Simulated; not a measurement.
# Mo4Ru: from a guess to a relaxed structure

Where does this trial cell of Mo4Ru go when cell and atoms are let free?

Program: an electronic-structure code. Level of theory: DFT PBE, scalar-relativistic, plane waves, PAW. These are calculated values, not measurements.

### Step 1. The structure to begin with

The structure is cubic, space group I-43m (No. 217). Conventional cell: a = 5.891 Å, b = 5.891 Å, c = 5.891 Å, α = 90.00°, β = 90.00°, γ = 90.00°. Mo (site symmetry 3m) is surrounded by 1 Ru at 1.75 Å. Around Ru (site symmetry -43m) lie 4 Mo at 1.75 Å.

Coordinates:

```xyz
5
Lattice="-2.9455 2.9455 2.9455 2.9455 -2.9455 2.9455 2.9455 2.9455 -2.9455" Properties=species:S:1:pos:R:3 pbc="T T T"
Mo    1.9367   -1.9367    1.9367
Mo    1.0088    1.0088    1.0088
Mo    1.9367    1.9367   -1.9367
Mo   -1.9367    1.9367    1.9367
Ru    0.0000    0.0000    0.0000
```

A structure generator made this guess: species swapped into a database cell of SiF4 (I-43m, No. 217), with Ru on the Si sites and Mo on the F sites. Lengths come from tabulated atomic sizes and are only a guess.

### Step 2. The guess as it stands, on a coarse mesh

input.yaml

```yaml
crystal:
  lattice:
    - [-2.94553067, 2.94553067, 2.94553067]
    - [2.94553067, -2.94553067, 2.94553067]
    - [2.94553067, 2.94553067, -2.94553067]
  atoms:
    - { symbol: Mo, position: [0.0, 0.65750057, 0.0] }
    - { symbol: Mo, position: [0.34249943, 0.34249943, 0.34249943] }
    - { symbol: Mo, position: [0.0, 0.0, 0.65750057] }
    - { symbol: Mo, position: [0.65750057, 0.0, 0.0] }
    - { symbol: Ru, position: [0.0, 0.0, 0.0] }
basis:
  ecutwfc: 420
kpoints:
  mp_grid: { grid: [4, 4, 4] }
hamiltonian:
  xc: pbe
scf:
  occupations: { method: gaussian, width: 0.1 }
  lower_state_search: "off"
output:
  forces: true
  stress: true
  eigenvalues: true
```

Launch:

```console
$ dft run input.yaml --threads 1 --pin off --max-ram 2560MiB --backend cpu --events-out ev --progress --plain --runs-dir out
```

What it wrote, shortened:

```text
[...]
SCF converged after 8 iterations
Free energy (F): -25660.776289 eV
[...]
E sigma→0 (E₀):  -25660.744761 eV
Entropy (-TS):   -0.063056 eV (-12.611 meV/atom)
Fermi energy:    15.043962 eV
[...]
--- Forces (eV/Å), atoms counted from 1 ---
  atom   1  Mo   -22.05476536    22.05476536   -22.05476536
  atom   2  Mo    22.05476536    22.05476536    22.05476536
  atom   3  Mo   -22.05476536   -22.05476536    22.05476536
  atom   4  Mo    22.05476536   -22.05476536   -22.05476536
  atom   5  Ru     0.00000000     0.00000000    -0.00000000
[...]
--- Stress (GPa, compression-positive) ---
      117.201845      -0.000000      -0.000000
        0.000000     117.201845       0.000000
       -0.000000      -0.000000     117.201845
  P = ⅓ Tr σ = 117.2018 GPa (1172.018 kbar)
--- Band table (eV; the first three rows and the last of 8) ---
[...]
```

Run time: 7.5 s. Hardware: 1 thread of Intel Xeon at 2.50GHz (Skylake/Cascade Lake), shared host; peak memory 0.35 GiB.

From the probe: pressure 117.2 GPa, largest force 38.20 eV/Å, gap on this mesh none (metal). A cheap, loose relaxation comes first.

(Continued in part 2 of 4.)
